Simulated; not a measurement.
**The In-Ag system: small convex hull from a Python script**

Aim: a small convex hull, for the In-Ag system, run from a script.

Program: the Python package of the program. Level of theory: DFT PBEsol, plane waves, PAW. These are calculated values, not measurements.

**The experiment to reproduce.**

From “Chemical Reactivity of Supported ZnO Clusters: Undercoordinated Zinc and Oxygen Atoms as Active Sites”, 2020, pmc:7756222, for a bulk crystal of Ag: lattice constant a 4.0857 Å.

How close the calculation comes is told below.

### Step 1. The structure

InAg Pm-3m: Symmetry: Pm-3m, No. 221, cubic system. Conventional cell: a = 3.465 Å, b = 3.465 Å, c = 3.465 Å, α = 90.00°, β = 90.00°, γ = 90.00°. In (site symmetry m-3m) has 8 Ag at 3.00 Å as nearest neighbours. Ag (site symmetry m-3m) has 8 In at 3.00 Å as nearest neighbours.

InAg3 Pm-3m: The structure is cubic, space group Pm-3m (No. 221). The conventional cell has a = 4.144 Å, b = 4.144 Å, c = 4.144 Å, α = 90.00°, β = 90.00°, γ = 90.00°. Around In (site symmetry m-3m) lie 12 Ag at 2.93 Å. Ag (site symmetry 4/mmm) is surrounded by 4 In at 2.93 Å and 8 Ag at 2.93 Å.

InAg3 P-6m2: Symmetry: P-6m2, No. 187, hexagonal system. Conventional cell: a = 3.086 Å, b = 3.086 Å, c = 9.473 Å, α = 90.00°, β = 90.00°, γ = 120.00°. In (site symmetry -6m2) is surrounded by 6 Ag at 2.99 Å and 6 In at 3.09 Å. Around Ag (site symmetry -6m2) lie 12 Ag at 2.94 to 3.09 Å. Around Ag (site symmetry 3m) lie 9 Ag at 2.94 to 3.09 Å and 3 In at 2.99 Å.

In I4/mmm: The structure is tetragonal, space group I4/mmm (No. 139). The conventional cell has a = 3.251 Å, b = 3.251 Å, c = 4.947 Å, α = 90.00°, β = 90.00°, γ = 90.00°. In (site symmetry 4/mmm) has 12 In at 3.25 to 3.38 Å as nearest neighbours.

Ag Fm-3m: It takes space group Fm-3m (No. 225, cubic). Conventional cell: a = 4.085 Å, b = 4.085 Å, c = 4.085 Å, α = 90.00°, β = 90.00°, γ = 90.00°. Around Ag (site symmetry m-3m) lie 12 Ag at 2.89 Å.

The script holds or builds the structure itself.

### Step 2. The code

Input file hull_inag.py:

```python
from collections import Counter
import csv
import warnings

import dft as az
import matplotlib.pyplot as plt
import numpy as np

PHASES = {
    "InAg Pm-3m": (
        [(3.46478866, 0.0, 0.0), (0.0, 3.46478866, 0.0), (0.0, 0.0, 3.46478866)],
        [
            ("In", (0.5, 0.5, 0.5)),
            ("Ag", (0.0, 0.0, 0.0)),
        ],
    ),
    "InAg3 Pm-3m": (
        [(4.144, 0.0, 0.0), (0.0, 4.144, 0.0), (0.0, 0.0, 4.144)],
        [
            ("In", (0.0, 0.0, 0.0)),
            ("Ag", (0.0, 0.5, 0.5)),
            ("Ag", (0.5, 0.0, 0.5)),
            ("Ag", (0.5, 0.5, 0.0)),
        ],
    ),
    "InAg3 P-6m2": (
        [(3.08551579, 0.0, 0.0), (-1.5427579, 2.67213506, 0.0), (0.0, 0.0, 9.473259)],
        [
            ("In", (0.0, 0.0, 0.0)),
            ("Ag", (0.0, 0.0, 0.5)),
            ("Ag", (1 / 3, 2 / 3, 0.253195)),
            ("Ag", (1 / 3, 2 / 3, 0.746805)),
        ],
    ),
    "In": (
        [(-1.62547, 1.62547, 2.4737), (1.62547, -1.62547, 2.4737), (1.62547, 1.62547, -2.4737)],
        [
            ("In", (0.0, 0.0, 0.0)),
        ],
    ),
    "Ag": (
        [(0.0, 2.04275, 2.04275), (2.04275, 0.0, 2.04275), (2.04275, 2.04275, 0.0)],
        [
            ("Ag", (0.0, 0.0, 0.0)),
        ],
    ),
}


def build(vectors, sites):
    crystal = az.Crystal(lattice=az.Lattice.of(vectors))
    for symbol, position in sites:
        crystal = crystal.atom(symbol, position)
    return crystal


def ground_state(name, crystal):
    calc = (
        crystal.calculation()
        .scf(tolerance=1e-09)
        .functional(az.Functional.PBESOL)
        .mixing("msr1", beta=0.3)
        .basis(500)
        .kpoints(spacing=0.26)
        .occupations("fermi_dirac", width=0.05)
    )
    calc = calc.relax(force_tolerance=0.02, max_steps=40, cell=True)
    return calc.run()


def counts(outcome):
    return Counter(site.symbol for site in outcome.lattice.sites)

def formation_energy(outcome, mu):
    n = counts(outcome)
    return (outcome.report["energy_sigma0_ev"] - sum(k * mu[element] for element, k in n.items())) / sum(n.values())

warnings.simplefilter("ignore", az.DeckWarning)

phases = {name: build(*cell) for name, cell in PHASES.items()}

done = {name: ground_state(name, crystal) for name, crystal in phases.items()}

references = {"In": "In", "Ag": "Ag"}
mu = {element: done[name].report["energy_sigma0_ev"] / len(done[name].lattice.sites) for element, name in references.items()}
points = sorted((counts(o)["Ag"] / len(o.lattice.sites), formation_energy(o, mu), name) for name, o in done.items())

hull = []
for x, e, _ in points:
    while len(hull) > 1 and (hull[-1][0] - hull[-2][0]) * (e - hull[-2][1]) - (hull[-1][1] - hull[-2][1]) * (x - hull[-2][0]) <= 0:
        hull.pop()
    hull.append((x, e))
rows = [(name, x, e, e - np.interp(x, *zip(*hull))) for x, e, name in points]
with open("hull.csv", "w", newline="") as handle:
    writer = csv.writer(handle)
    writer.writerow(["phase", "x(Ag)", "E_form (eV/atom)", "above hull (eV/atom)"])
    writer.writerows([round(v, 4) if isinstance(v, float) else v for v in row] for row in rows)
print(open("hull.csv").read())
print("on the hull of these phases:", ", ".join(row[0] for row in rows if row[3] < 1e-6))
stable = [row for row in rows if row[3] < 1e-6]
plt.figure(figsize=(4.5, 3.2))
plt.plot([row[1] for row in stable], [row[2] for row in stable], "k-o")
plt.plot([row[1] for row in rows], [row[2] for row in rows], "r.")
plt.xlabel("fraction of Ag")
plt.ylabel("formation energy (eV/atom)")
plt.tight_layout()
plt.savefig("hull.png", dpi=100)
```

### Step 3. The calls as engine input

The package turns the script's settings into the engine's input (first run):

```yaml
crystal:
  lattice:
    - [3.46478866, 0.0, 0.0]
    - [0.0, 3.46478866, 0.0]
    - [0.0, 0.0, 3.46478866]
  atoms:
    - { symbol: In, position: [0.5, 0.5, 0.5] }
    - { symbol: Ag, position: [0.0, 0.0, 0.0] }
basis:
  ecutwfc: 500.0
kpoints:
  mp_grid:
    kspacing: 0.26
hamiltonian:
  xc: pbesol
scf:
  convergence:
    dr2_threshold: 1.0e-09
  mixing:
    algorithm: msr1
    beta: 0.3
  occupations:
    method: fermi_dirac
    width: 0.05
relax:
  f_tol: 0.02
  max_steps: 40
  cell: {}
```

### Step 4. Launch

The run is started by

```console
python hull_inag.py
```

Standard output:

```text
phase,x(Ag),E_form (eV/atom),above hull (eV/atom)
In,0.0,0.0,0.0
InAg Pm-3m,0.5,0.0332,0.0721
InAg3 Pm-3m,0.75,-0.0584,0.0
InAg3 P-6m2,0.75,0.0254,0.0838
Ag,1.0,0.0,0.0

on the hull of these phases: In, InAg3 Pm-3m, Ag
```

It took 77 s on 1 thread of Arm Neoverse V2, shared host; peak memory 0.51 GiB.

Lines on the test bed's own set-up are left out of the output.

### Step 5. The engine's runs

The 5 runs, in the order started:

| run | system | space group at the end | energy (eV/atom) | from the elements (meV/atom) | final volume (Å³/atom) | pressure (GPa) | SCF cycles in all | CPU time (s) |
| --- | --- | --- | --- | --- | --- | --- | --- | --- |
| 1 | InAg (2 atoms) | Pm-3m | -6523.7972 | 33.2 | 19.97 | -0.01 | 29 | 4.7 |
| 2 | InAg3 (4 atoms) | Pm-3m | -7023.0999 | -58.4 | 17.69 | -0.01 | 25 | 11 |
| 3 | InAg3 (4 atoms) | P-6m2 | -7023.0161 | 25.4 | 18.13 | 0.01 | 42 | 39 |
| 4 | In (1 atom) | I4/mmm | -5525.4081 | 0.0 | 25.53 | -0.01 | 55 | 18 |
| 5 | Ag (1 atom) | Fm-3m | -7522.2527 | 0.0 | 16.61 | -0.01 | 26 | 3.4 |

Energies are extrapolated to zero smearing width, as in the script. Totals carry meaning only in balanced differences at one level of theory.

### Step 6. How the relaxation of run 4 went

Relaxation path:

```csv
step,E - E(step 1) (eV/cell),largest force component (eV/Å),pressure (GPa),volume (Å³)
1,0.0000,0.0000,-0.93,26.14
2,-0.0020,0.0000,-0.11,25.62
3,-0.0026,0.0000,0.11,25.47
4,-0.0006,0.0000,1.24,24.90
5,-0.0032,0.0000,0.20,25.43
6,-0.0010,0.0000,-1.12,26.21
7,-0.0035,0.0000,0.04,25.51
8,-0.0033,0.0000,-0.01,25.53
9,-0.0036,0.0000,-0.01,25.53
10,-0.0036,0.0000,-0.01,25.53
```

Step 1 is the start. Step 10 repeats the geometry before it on a plane-wave basis chosen anew for that cell, so its energy need not be comparable with the rows above. Steps 4, 6, 8 were tried and not accepted.

Lengths and angles in the start's conventional setting:

|  | before | after | change |
| --- | --- | --- | --- |
| a (Å) | 3.251 | 3.261 | +0.3 % |
| b (Å) | 3.251 | 3.261 | +0.3 % |
| c (Å) | 4.947 | 4.800 | -3.0 % |
| volume (Å³/atom) | 26.14 | 25.53 | -2.3 % |
| shortest distance (Å) | 3.251 | 3.261 | +0.3 % |
| space group (0.01 Å) | I4/mmm | I4/mmm | same |

Forces and stress were held to the start's 16 operations: a distortion of lower symmetry was not tested.

### Step 7. How the relaxation of run 5 went

The steps of the relaxation:

```
step  energy from step 1 (eV/cell)  largest force component (eV/Å)  pressure (GPa)  volume (Å³)
   1                        0.0000                          0.0000           -2.90        17.05
   2                       -0.0009                          0.0000            2.88        16.24
   3                       -0.0041                          0.0000           -0.17        16.63
   4                       -0.0041                          0.0000            0.00        16.61
   5                       -0.0041                          0.0000           -0.01        16.61
```

Step 1 is the start. Step 5 repeats the geometry before it on a plane-wave basis chosen anew for that cell, so its energy need not be comparable with the rows above.

Lengths and angles in the start's conventional setting:

|  | before | after | change |
| --- | --- | --- | --- |
| a (Å) | 4.085 | 4.050 | -0.9 % |
| b (Å) | 4.085 | 4.050 | -0.9 % |
| c (Å) | 4.085 | 4.050 | -0.9 % |
| volume (Å³/atom) | 17.05 | 16.61 | -2.6 % |
| shortest distance (Å) | 2.889 | 2.864 | -0.9 % |
| space group (0.01 Å) | Fm-3m | Fm-3m | same |

Forces and stress were held to the start's 48 operations: a distortion of lower symmetry was not tested.

### Step 8. Summary of results

| quantity | value |
| --- | --- |
| on the hull of these phases | In, InAg3 Pm-3m, Ag |
| runs compared | 5 |
| energy of InAg (run 1) from the elements | 33 meV/atom |
| energy of InAg3 (run 2) from the elements | -58 meV/atom |
| energy of InAg3 (run 3) from the elements | 25 meV/atom |

Among these few phases the hull runs through In, InAg3 Pm-3m, Ag; other phases, not tried, may lie lower. InAg3 lies 58 meV/atom below its elements, the most of the cells tried. The dearest, run 3, took some 11 times as long as run 5. In run 4, the volume shrank by 2.3 % over 5 moves, and the space group stayed I4/mmm. A measured lattice constant a of Ag is 4.0857 Å (quoted in “Chemical Reactivity of Supported ZnO Clusters: Undercoordinated Zinc and Oxygen Atoms as Active Sites”, 2020, pmc:7756222); the calculated 4.050 Å misses it by -0.9 %. 3 values of this kind are on record in papers (4.085 to 4.086 Å); this one was drawn at random among those near their median. That is the cell relaxed with PBEsol, without thermal expansion or zero-point motion. In run 5, the volume shrank by 2.6 % over 3 moves, and the space group stayed Fm-3m. For the metals among these cells the mesh is coarse, so their volumes and pressures are rough. The program warned that this SCF threshold is loose for forces or stresses. Differences under about 40 meV an atom lie within the error of mesh and functional, so such verdicts may flip; only the cells listed enter the hull.
